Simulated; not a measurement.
# Co3Ge2: lattice vibrations and screening, part 4 of 4

Aim: for Co3Ge2, find the equilibrium cell, tighten the relaxation for response calculations and get the zone-centre modes.

DFT LDA, scalar-relativistic, plane waves, PAW. Earlier steps stand in the parts before.

**6. Zone-centre modes**

input.yaml

```yaml
crystal:
  lattice:
    - [3.8205344977, 0.0, 0.0]
    - [-1.9102672488, 3.3086799311, 0.0]
    - [0.0, 0.0, 4.7720034462]
  atoms:
    - { symbol: Co, position: [0.6666666667, 0.3333333333, 0.2443571136], spin: 0.51 }
    - { symbol: Co, position: [0.6666666667, 0.3333333333, 0.7556428864], spin: 0.51 }
    - { symbol: Co, position: [0.0, 0.0, 0.5], spin: 0.26 }
    - { symbol: Ge, position: [0.0, 0.0, 0.0] }
    - { symbol: Ge, position: [0.3333333333, 0.6666666667, 0.5] }
basis:
  ecutwfc: 420
kpoints:
  mp_grid: { grid: [12, 12, 8] }
hamiltonian:
  xc: lda
scf:
  occupations: { method: gaussian, width: 0.2 }
output:
  eigenvalues: true
  populations: true
magnetization:
  spin_polarized: true
phonons:
  method: dfpt
  eigenvectors: true
```

Run with:

```bash
$ dft run input.yaml --threads 2 --pin off --max-ram 6144MiB --backend cpu --events-out ev --progress --plain --runs-dir out
```

Log:

```text
Warning: RAYON_NUM_THREADS=2 ignored (pool sized by the plan → 2); use --threads N
Engine: dft, x86_64-unknown-linux-gnu
Pseudopotentials: kind: paw
Pseudopotential: Co, paw, valence charge 17, recommended cutoff 420 eV (normal), Co.paw
Pseudopotential: Ge, paw, valence charge 14, recommended cutoff 420 eV (normal), Ge.paw
Functional definition: SPW92
  exchange = slater_x
  correlation = pw_c
Crystal: 5 atoms, lattice volume = 60.323 Å³
Basis set: ecut = 420 eV, 1191 PW (Γ), exchange–correlation on 54×54×64 points (8 copies of the dense FFT grid, shifted against one another)
Bands: 49, of which v1, the nominal top of the filled ones, is band 40 counted from 1 (39 counted from 0)
Symmetry: 12 space group operations
Space group: P-6m2 (ITA 187), of the structure as read, at distance tolerance 3.9e-5 Å
Magnetic group: BNS 187.209 (UNI 1439), of the structure as read, at distance tolerance 3.9e-5 Å
k-points: 95 of 1152 (time reversal used)
Non-local potential: Co, projectors of the file, l = 0: 3, l = 1: 2, l = 2: 3, l = 3: 1
Non-local potential: Ge, projectors of the file, l = 0: 2, l = 1: 2, l = 2: 3, l = 3: 1
PAW form: soft (Blöchl's): semilocal exchange-correlation on the pseudo side does not see the compensation charge
PAW frozen core: Co, regenerated for the run's functional, and the local potential with it (the file was generated under x = pbe(κ = 0.804, μ = 0.2195149727645171), c = pbe(β = 0.06672455060314922))
PAW frozen core: Ge, regenerated for the run's functional, and the local potential with it (the file was generated under x = pbe(κ = 0.804, μ = 0.2195149727645171), c = pbe(β = 0.06672455060314922))
PAW one-centre angular grid: Co, 590 points (default); XC on 64 Gauss nodes
PAW one-centre angular grid: Ge, 590 points (default); XC on 64 Gauss nodes
Initial density: superposition of atomic densities (chi_scale 0.1, normalization cell)
Starting moments: Σ|m| = 1.28 μB on 3 of 5 sites
Initial wavefunctions: pseudopotential atomic-orbital guess
Functional: x = slater, c = lda
SCF 1 converged in 18 iterations: F = -23620.751531 eV  dr2 = 3.35e-8
a single point of the input's cell can leave the moments in the input for a lower state (scf.lower_state_search): this run first made a single point of its cell. This run's own SCFs start from the density of the state that the single point found, with the moments in the input. The single point stayed on the moments in the input.
k-points: 320 of 1152 (irreducible under 2 space group operations, time reversal used)
Initial density: read from a saved state, or passed on in memory by an earlier SCF of this step, an earlier step, the calling program or the single point that the run made first
Stability of the state it starts from, as read at its close in the collinear treatment: not read negative (Ritz values of 1 − χ₀K, real part plus size of imaginary part, from 0.44 to 0.67, by its mixing steps under the symmetry group of the SCF that read it); its run was given moments
Starting moments: Σ|m| = 1.28 μB on 3 of 5 sites; this step starts from the density that it was given
iter 1 solved again at ethr=1.26e-7 eV; its pass at ethr=3.10e-3 eV (dr2=9.95e-5 eV) is discarded
SCF iter   1: F=—  HF=-23620.751533 eV  |F-HF|=—  |Δ(HF+E_count)|=         —  Δρ=1.81e-6 (↑8.80e-7 ↓1.81e-6)  dr2=2.04e-9  dr2_m=4.28e-10  M=1.112 μB ∫|m|=1.273 μB  β_m=0.65  ethr=1.26e-7  ⟨swp⟩=4.2  Hψ=190537  notcnv=0
eigensolver tolerance schedule: the retry pair's looser diagonalisation over-reported the residual by 48895.29 of it (diagonalisation noise at an unbounded share of the residual, at the tolerance the schedule requests for it); recorded, not acted on — ethr = c·dr2/N_el stays at c = 1.0e-1
preconditioner: auto → Kerker (q_TF=auto, 2.449 Å⁻¹)  [metal: Δε(μ)=0.014 eV  Ē_g=15.646 eV  σ=0.200 eV  W_gap=0.04  n_scr=20 (ndim 8)  ℏωp=35.5 eV  f_vac=0.014  D(μ)=5.20/eV (n_scr^D=58)]
spin=Collinear: Kerker preconditioning applied to the charge; magnetization (m = ρ↑ − ρ↓) channel mixes plain (no charge-response kernel on spin).
SCF iter   2: F=—  HF=-23620.751531 eV  |F-HF|=—  |Δ(HF+E_count)|=   1.80e-6  Δρ=1.42e-6 (↑1.30e-6 ↓1.42e-6)  dr2=1.44e-9  dr2_m=2.48e-10  M=1.112 μB ∫|m|=1.273 μB  β_m=0.37  ethr=2.58e-12  ⟨swp⟩=3.5  Hψ=78979  notcnv=0
SCF iter   3: F=—  HF=-23620.751531 eV  |F-HF|=—  |Δ(HF+E_count)|=  3.53e-10  Δρ=6.58e-7 (↑5.59e-7 ↓6.58e-7)  dr2=5.67e-11  dr2_m=1.78e-10  M=1.112 μB ∫|m|=1.273 μB  β_m=0.69  ethr=1.82e-12  ⟨swp⟩=2.0  Hψ=56898  notcnv=0
SCF iter   4: F=—  HF=-23620.751531 eV  |F-HF|=—  |Δ(HF+E_count)|=  1.82e-11  Δρ=5.18e-7 (↑2.17e-7 ↓5.18e-7)  dr2=1.21e-10  dr2_m=3.30e-11  M=1.112 μB ∫|m|=1.273 μB  β_m=0.84  ethr=1.00e-12  ⟨swp⟩=1.1  Hψ=31544  notcnv=0
SCF iter   5: F=—  HF=-23620.751531 eV  |F-HF|=—  |Δ(HF+E_count)|=  7.28e-11  Δρ=4.71e-7 (↑4.71e-7 ↓1.31e-7)  dr2=8.32e-11  dr2_m=2.33e-11  M=1.112 μB ∫|m|=1.273 μB  β_m=0.69  ethr=1.00e-12  ⟨swp⟩=2.0  Hψ=40040  notcnv=0
SCF iter   6: F=—  HF=-23620.751531 eV  |F-HF|=—  |Δ(HF+E_count)|=  3.27e-11  Δρ=8.60e-8 (↑7.10e-8 ↓8.60e-8)  dr2=1.56e-11  dr2_m=8.92e-13  M=1.112 μB ∫|m|=1.273 μB  β_m=0.84  ethr=1.00e-12  ⟨swp⟩=1.5  Hψ=33023  notcnv=0
SCF iter   7: F=—  HF=-23620.751531 eV  |F-HF|=—  |Δ(HF+E_count)|=    0.00e0  Δρ=6.16e-8 (↑6.16e-8 ↓2.54e-8)  dr2=2.10e-12  dr2_m=3.22e-13  M=1.112 μB ∫|m|=1.273 μB  β_m=0.86  ethr=1.00e-12  ⟨swp⟩=1.0  Hψ=31360  notcnv=0
SCF iter   8: F=—  HF=-23620.751531 eV  |F-HF|=—  |Δ(HF+E_count)|=    0.00e0  Δρ=2.74e-8 (↑2.74e-8 ↓1.95e-8)  dr2=7.87e-13  dr2_m=2.17e-14  M=1.112 μB ∫|m|=1.273 μB  β_m=0.75  ethr=1.00e-12  ⟨swp⟩=1.0  Hψ=31360  notcnv=0
SCF iter   9: F=—  HF=-23620.751531 eV  |F-HF|=—  |Δ(HF+E_count)|=    0.00e0  Δρ=8.19e-8 (↑5.70e-8 ↓8.19e-8)  dr2=1.00e-11  dr2_m=1.41e-13  M=1.112 μB ∫|m|=1.273 μB  β_m=0.75  ethr=1.00e-12  ⟨swp⟩=1.0  Hψ=31360  notcnv=0
SCF iter  10: F=-23620.751531 eV  HF=-23620.751531 eV  |F-HF|=7.28e-12  |Δ(HF+E_count)|=    0.00e0  Δρ=3.25e-8 (↑2.18e-8 ↓3.25e-8)  dr2=1.64e-12  dr2_m=2.64e-14  M=1.112 μB ∫|m|=1.273 μB  ethr=1.00e-12  ⟨swp⟩=3.0  Hψ=99355  notcnv=0
SCF 2 converged in 10 iterations: F = -23620.751531 eV  dr2 = 1.64e-12
DFPT response loops at Γ: preconditioner auto → Kerker (q_TF=auto, 2.854 Å⁻¹) (partly filled bands, converged f_vac=0.014); β = 1.00, the filter's whole step (`scf.mixing.beta` (0.30) is not read by the response loops under this deck's `scf.mixing.preconditioner`; to damp them name `kerker` or `kerker_dos`, under which they read `scf.mixing.beta`, and type it under 1.00, their step now; both keys bind the ground state too); Broyden in place of MSR1
the response loops of the zone centre start from zero, take more passes and end by a threshold: the memory limit or budget leaves too little room for the subspace of the ground state's own states beside the solves, or none could be made (phonons.method)
SCF converged after 10 iterations
Magnetization: 1.1116 μB (40.0558 up, 38.9442 down)
Absolute magnetization: 1.2728 μB (∫|ρ↑−ρ↓|, with the PAW one-centre terms)
Spin contamination: 0.0163 ħ² per cell (⟨S²⟩ above its minimum at these occupations)
Per-site moments (μB) at R_I (Å): [(0.46680444767090984, 0.962010215267215), (0.46680444767090995, 0.962010215267215), (0.23646238492934712, 0.9098869810446651), (-0.014710010279911099, 0.98422571077875), (-0.011603547173945936, 0.9098869810446651)]
Free energy (F): -23620.751531 eV
Harris-Foulkes:  -23620.751531 eV  (|F-HF|=7.28e-12)
Internal energy: -23620.647516 eV  (E = F + TS)
E sigma→0 (E₀):  -23620.699524 eV
Entropy (-TS):   -0.104016 eV (-20.803 meV/atom)
Fermi energy:    16.832873 eV
--- Per-component energies (eV) ---
  E_band       = -874.351461
  E_kinetic    = 1602.286779
  E_local      = -13471.343315  (includes V_loc(G=0)·N_el)
  E_nonlocal   = 2235.002658
  E_hartree    = 5815.860592
  E_xc         = -628.772501
  E_vxc        = -751.448327  (∫ρ·V_xc dr)
  E_paw        = -8250.624528  (= ΣΔE_a)
  E_vpaw       = -2120.571198  (= ΣTr[D̂ρ^β])
  E_aug_tail   = 0.000726  (compensation charges beyond the density's cutoff)
  E_ewald      = -10928.129333
  E_core_change = 5.071404  (= ΣΔE_core)
  E_smearing   = -0.104016  (= −TS)
  E_closure    = -0.000000  (closes the sum)
  Σ components = -23620.751531   (vs F -23620.751531, Δ=0.00e0)
--- Band table (eV; the first three rows and the last of 640) ---
  k-point 0 ↑: bands = ["-77.3767", "-77.3119", "-77.2827", "-41.3736", "-41.1501", "-41.1501", "-41.1118", "-41.0548", "-40.9071", "-40.9071", "-40.8904", "-40.8904", "-7.7719", "-7.7342", "-7.7342", "-7.6816", "-7.6816", "-7.5843", "-7.5570", "-7.5570", "-7.5540", "-7.5540", "4.0646", "8.8515", "11.0978", "12.0733", "12.0733", "13.4272", "13.9874", "13.9874", "13.9916", "13.9916", "14.9510", "14.9510", "16.0654", "16.0654", "16.2896", "16.6612", "16.6612", "17.9692", "19.5971", "19.5971", "20.5424", "21.2694", "21.2694", "21.6237", "23.5588", "23.7994", "23.7994"]
  k-point 1 ↑: bands = ["-77.3765", "-77.3111", "-77.2836", "-41.3636", "-41.1499", "-41.1499", "-41.1182", "-41.0587", "-40.9073", "-40.9073", "-40.8903", "-40.8903", "-7.7717", "-7.7339", "-7.7339", "-7.6820", "-7.6820", "-7.5830", "-7.5573", "-7.5573", "-7.5536", "-7.5536", "4.1614", "8.3919", "11.4850", "12.1030", "12.1030", "13.5248", "13.7679", "13.7679", "14.1974", "14.1974", "14.9188", "14.9188", "16.0856", "16.0856", "16.2517", "16.6146", "16.6146", "17.9796", "19.7329", "19.7329", "20.6831", "21.2527", "21.2903", "21.2903", "23.6597", "23.6597", "23.8469"]
  k-point 2 ↑: bands = ["-77.3760", "-77.3090", "-77.2863", "-41.3354", "-41.1496", "-41.1496", "-41.1399", "-41.0657", "-40.9079", "-40.9079", "-40.8900", "-40.8900", "-7.7714", "-7.7333", "-7.7333", "-7.6828", "-7.6828", "-7.5797", "-7.5576", "-7.5576", "-7.5530", "-7.5530", "4.4447", "7.5188", "12.1241", "12.1837", "12.1837", "13.5415", "13.5415", "13.8012", "14.3889", "14.3889", "14.8461", "14.8461", "16.0835", "16.1297", "16.1297", "16.4987", "16.4987", "18.0407", "20.0934", "20.0934", "20.5861", "21.1733", "21.3422", "21.3422", "23.3650", "23.3650", "24.2466"]
  k-point 319 ↓: bands = ["-77.0922", "-76.7683", "-76.7591", "-40.8909", "-40.8882", "-40.7949", "-40.6921", "-40.6213", "-40.4159", "-40.4085", "-40.4081", "-40.3984", "-7.7663", "-7.7401", "-7.7378", "-7.6963", "-7.6873", "-7.5734", "-7.5665", "-7.5642", "-7.5572", "-7.5520", "7.0483", "7.8283", "10.6385", "11.5360", "12.3133", "13.0077", "13.3133", "14.4730", "14.5997", "14.8248", "14.9192", "15.3212", "15.5357", "15.5822", "16.1391", "16.3934", "16.5389", "17.0744", "17.1005", "17.4602", "18.1545", "22.1053", "23.3191", "24.8363", "25.1644", "26.4716", "26.6589"]
--- Phonons (Γ-DFPT): 8 representative perturbations + reference, on 320 of 1152 k-points (Σ response iterations 95) ---
  k mesh reduced under 2 symmetry operations, with k and −k counted as one. Each operation leaves every solved perturbation unchanged. A smaller set is not used because it would not reduce the number of displacements times k-points to solve
  ASR residual: 1.881e-4 → 0.000e0 eV/Å²; symmetrization residual: 7.548e-5 eV/Å²
  ASR residual per site (eV/Å²): 8.79e-5 8.79e-5 1.88e-4 9.91e-5 1.09e-4
  Γ frequencies (cm⁻¹): 0.00 0.00 0.00 72.11 146.52 146.52 165.02 179.28 179.28 222.21 222.21 269.23 278.74 366.84 366.84
  non-analytic LO–TO correction: not included (Born effective charges unavailable; polar crystals: no LO–TO splitting at Γ)
--- Löwdin populations: 5 sites ---
  site symbol       q [e]    m [muB]
     0     Co     16.5835     0.4744
     1     Co     16.5835     0.4744
     2     Co     16.6493     0.2414
     3     Ge     14.3556    -0.0292
     4     Ge     14.3243    -0.0309
  spilling = 0.006377 (of n_electrons = 79.000000)
```

It took 26 min on 2 threads of Oxide Virtual Turin-like (Zen 5), shared host; peak memory 3.8 GiB.

The optical modes at Γ, the three translations left out (i: imaginary):

```csv
cm⁻¹,THz,modes
72,2.16,1
147,4.39,2
165,4.95,1
179,5.37,2
222,6.66,2
269,8.07,1
279,8.36,1
367,11.00,2
```

Displacements in the lowest optical mode (72 cm⁻¹), eigenvector over the root of the mass, scaled so that the longest move is 1.

```csv
atom,x,y,z
Co1,0.00,0.00,-0.10
Co2,0.00,0.00,-0.10
Co3,0.00,0.00,-0.67
Ge4,0.00,0.00,-0.30
Ge5,0.00,0.00,1.00
```

Displacements in the highest mode (367 cm⁻¹), eigenvector over the root of the mass, scaled so that the longest move is 1. It is one member of a degenerate level, so its direction within the level is arbitrary.

```csv
atom,x,y,z
Co1,0.00,0.04,0.00
Co2,0.00,0.04,0.00
Co3,0.00,-1.00,0.00
Ge4,0.00,-0.04,0.00
Ge5,0.00,0.79,0.00
```

**7. Results**

The summary covers parts 1 to 4. Changes of volume or cell count from the first structure of part 1.

| quantity | value |
| --- | --- |
| relaxed cell | a = 3.821 Å, b = 3.821 Å, c = 4.772 Å, α = 90.00°, β = 90.00°, γ = 120.00° |
| space group (0.01 Å) | P-6m2 (No. 187) |
| volume | 12.06 Å³/atom |
| formation energy (elements from runs with the same settings, not shown) | -0.19 eV/atom |
| total moment | 1.11 μB/cell |
| optical modes at Γ | 72 to 367 cm⁻¹ |

What this shows: The relaxed volume is 5.5 % smaller than at the start. All optical modes at Γ are real, so no distortion that keeps the cell lowers the energy to second order; that says nothing of other wave vectors. In a metal such response values depend on mesh and smearing, which were not converged here.
